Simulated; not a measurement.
# Ge2O (singlet): trial inputs and their diagnosis at a displaced geometry (v1)

4 inputs are run for Ge2O (singlet) as typed; the log has to tell whether the result can be used and what must change.

Method: the settings change from run to run; program: unnamed code, Gaussian basis.

31 further runs of the same task are left out: 22 that didn't finish, 9 set aside as unsound or not needed. Runs told in other sessions of the task aren't counted.

### 1 What is computed

The geometry is a PBE0/def2-TZVP stationary point (not a proven minimum) with its atoms shifted at random (size 0.040 Å). No spin-orbit coupling is included. The filled d shell of Ge may be among the frozen orbitals whatever the setting's name suggests.

3 atoms, charge 0, spin multiplicity 1.

Atoms are counted from 1 here; the program's logs count them from 0.

Bond lengths: Ge1–Ge2 2.395 Å, Ge2–O3 1.673 Å. Angles: Ge1–Ge2–O3 177.1°.

### 2 Attempt 1

in.yaml

```yaml
crystal:
  periodic: [false, false, false]
  atoms:
    - {symbol: Ge, position_ang: [-0.015433, -0.009008, 2.153624]}
    - {symbol: Ge, position_ang: [-0.016266, -0.025151, -0.241270]}
    - {symbol: O, position_ang: [0.031698, 0.034159, -1.912354]}
basis:
  gaussian: {orbitals: STO-3G, fitting: {mean_field: def2-universal-jkfit}}
correlation: {method: fic_mrcisd_q, electrons: all, active_space: {window: {electrons: 2, orbitals: 2}, states: [{multiplicity: 1, weights: [1, 1, 1, 1, 1, 1, 1, 1, 1, 1, 1, 1, 1, 1, 1, 1, 1, 1, 1, 1, 1, 1, 1, 1, 1, 1, 1, 1, 1, 1]}]}}
```

Command:

```bash
> dft run in.yaml --threads 1 --pin off --events-out ev --progress --plain --max-ram 2393MiB
```

Output:

```text
Functional definition: HF
  name "HF"
  cite "Fock, Z. Phys. 61, 126 (1930) doi:10.1007/BF01340294"
  parent pbe
  exchange = exact_x
  correlation = 0
609 factors; integrals over basis functions are off by at most 1.6e-2 eV
mean field evaluation 1: about -113659.7430 eV, gradient 3.5e1 eV
mean field evaluation 2: about -113634.5647 eV, gradient 1.1e2 eV
mean field evaluation 4: about -113665.9575 eV, gradient 1.4e0 eV
mean field evaluation 8: about -113666.0062 eV, gradient 8.0e-2 eV
mean field evaluation 16: about -113666.0064 eV, gradient 1.6e-2 eV
mean field evaluation 32: about -113666.0082 eV, gradient 1.1e-3 eV
mean field evaluation 64: about -113665.4735 eV, gradient 9.4e0 eV
mean field evaluation 96: about -113659.5926 eV, gradient 1.4e1 eV
mean field evaluation 128: about -113666.0082 eV, gradient 1.8e-2 eV
mean field -113666.00821275 eV, -4177.1487562312 hartree, gradient 5.3e-7 eV, S^2 0.000000; 10 other end points of the search recorded, 0 dependent functions left out; unrestricted orbitals would lower it
reference -113666.00821275 eV, -4177.1487562312 hartree; 36, 36 occupied and 5, 5 virtual orbitals, 609 factors
Error: 30 states are sought, and the space of determinants holds 3 states of this symmetry and spin
```

Wall time 6.5 s (1 thread of Arm Neoverse V1, shared host).

Diagnosis: The run stopped with an error. The list of states asked for (weights, spin or count) can't be met. Cure: mend what the message names.

### 3 Attempt 2

in.yaml

```yaml
crystal:
  periodic: [false, false, false]
  atoms:
    - {symbol: Ge, position_ang: [-0.015433, -0.009008, 2.153624]}
    - {symbol: Ge, position_ang: [-0.016266, -0.025151, -0.241270]}
    - {symbol: O, position_ang: [0.031698, 0.034159, -1.912354]}
basis:
  gaussian: {orbitals: cc-pVDZ, fitting: {mean_field: def2-universal-jkfit}}
magnetization: {spin_polarized: false}
correlation: {method: ccsd_t, frozen_orbitals: {Ge: 0}}
accuracy: high
scf: {omitted_lower_state_checks: [cluster_reference]}
output: {forces: true}
```

Same command.

Output:

```text
Functional definition: HF
  name "HF"
  cite "Fock, Z. Phys. 61, 126 (1930) doi:10.1007/BF01340294"
  parent pbe
  exchange = exact_x
  correlation = 0
these checks for a lower state are left out or cut short: cluster_reference
Error: "frozen_orbitals" has no count for O
```

Run time: 0.03 s. Hardware: 1 thread of Arm Neoverse V1, shared host.

What is wrong: The run was refused. The frozen-orbital counts are incomplete or too large. Fix: leave frozen_orbitals out, or give each element a count that its core has.

### 4 Attempt 3

in.yaml

```yaml
crystal:
  periodic: [false, false, false]
  atoms:
    - {symbol: Ge, position_ang: [-0.015433, -0.009008, 2.153624]}
    - {symbol: Ge, position_ang: [-0.016266, -0.025151, -0.241270]}
    - {symbol: O, position_ang: [0.031698, 0.034159, -1.912354]}
basis:
  gaussian: {orbitals: cc-pVDZ}
magnetization: {spin_polarized: false}
correlation: {method: mrci, electrons: outside_noble_gas}
```

Launched as before.

Output:

```text
Error: YAML parse error: error: line 10 column 23: unknown variant `mrci`, expected one of mp2, rpa, ccsd, ccsd_t, bccd, bccd_t, ccsdt, ccsdt_q, ccsdt_q_b, ccsdtq, fci, sc_nevpt2, fic_nevpt4_sd, fic_mrcisd_q, fic_mrcisd_q_relaxed
  --> <input>:10:23
   |
 8 |   gaussian: {orbitals: cc-pVDZ}
 9 | magnetization: {spin_polarized: false}
10 | correlation: {method: mrci, electrons: outside_noble_gas}
   |                       ^ unknown variant `mrci`, expected one of mp2, rpa, ccsd, ccsd_t, bccd, bccd_t, ccsdt, ccsdt_q, ccsdt_q_b, ccsdtq, fci, sc_nevpt2, fic_nevpt4_sd, fic_mrcisd_q, fic_mrcisd_q_relaxed
```

It took 0.03 s on 1 thread of Arm Neoverse V1, shared host.

**Diagnosis.** The run was refused. The method's name isn't one that the program knows. Cure: name one from the list in the message.

### 5 Attempt 4

in.yaml

```yaml
crystal:
  periodic: [false, false, false]
  atoms:
    - {symbol: Ge, position_ang: [-0.015433, -0.009008, 2.153624]}
    - {symbol: Ge, position_ang: [-0.016266, -0.025151, -0.241270]}
    - {symbol: O, position_ang: [0.031698, 0.034159, -1.912354]}
basis:
  gaussian: {orbitals: cc-pVDZ}
magnetization: {spin_polarized: false}
correlation: {method: fic_mrcisd_q, electrons: outside_noble_gas}
accuracy: high
```

Same command.

Output:

```text
Error: this correlation method needs an active space: name one as the reference
```

Wall time 0.03 s (1 thread of Arm Neoverse V1, shared host).

What is wrong: The run was refused. This method needs an active space and has none. To mend it, add an active_space block.

### 6 Summary

| attempt | level | ended | cause | time |
| --- | --- | --- | --- | --- |
| 1 | MRCISD+Q(2,2)/STO-3G | stopped by an error | the list of states asked for (weights, spin or count) can't be met | 6.5 s |
| 2 | CCSD(T) on RHF/cc-pVDZ | refused | the frozen-orbital counts are incomplete or too large | 0.03 s |
| 3 | 'mrci'/cc-pVDZ | refused | the method's name isn't one that the program knows | 0.03 s |
| 4 | 'fic_mrcisd_q'/cc-pVDZ | refused | this method needs an active space and has none | 0.03 s |

1 stopped by an error, 3 refused.
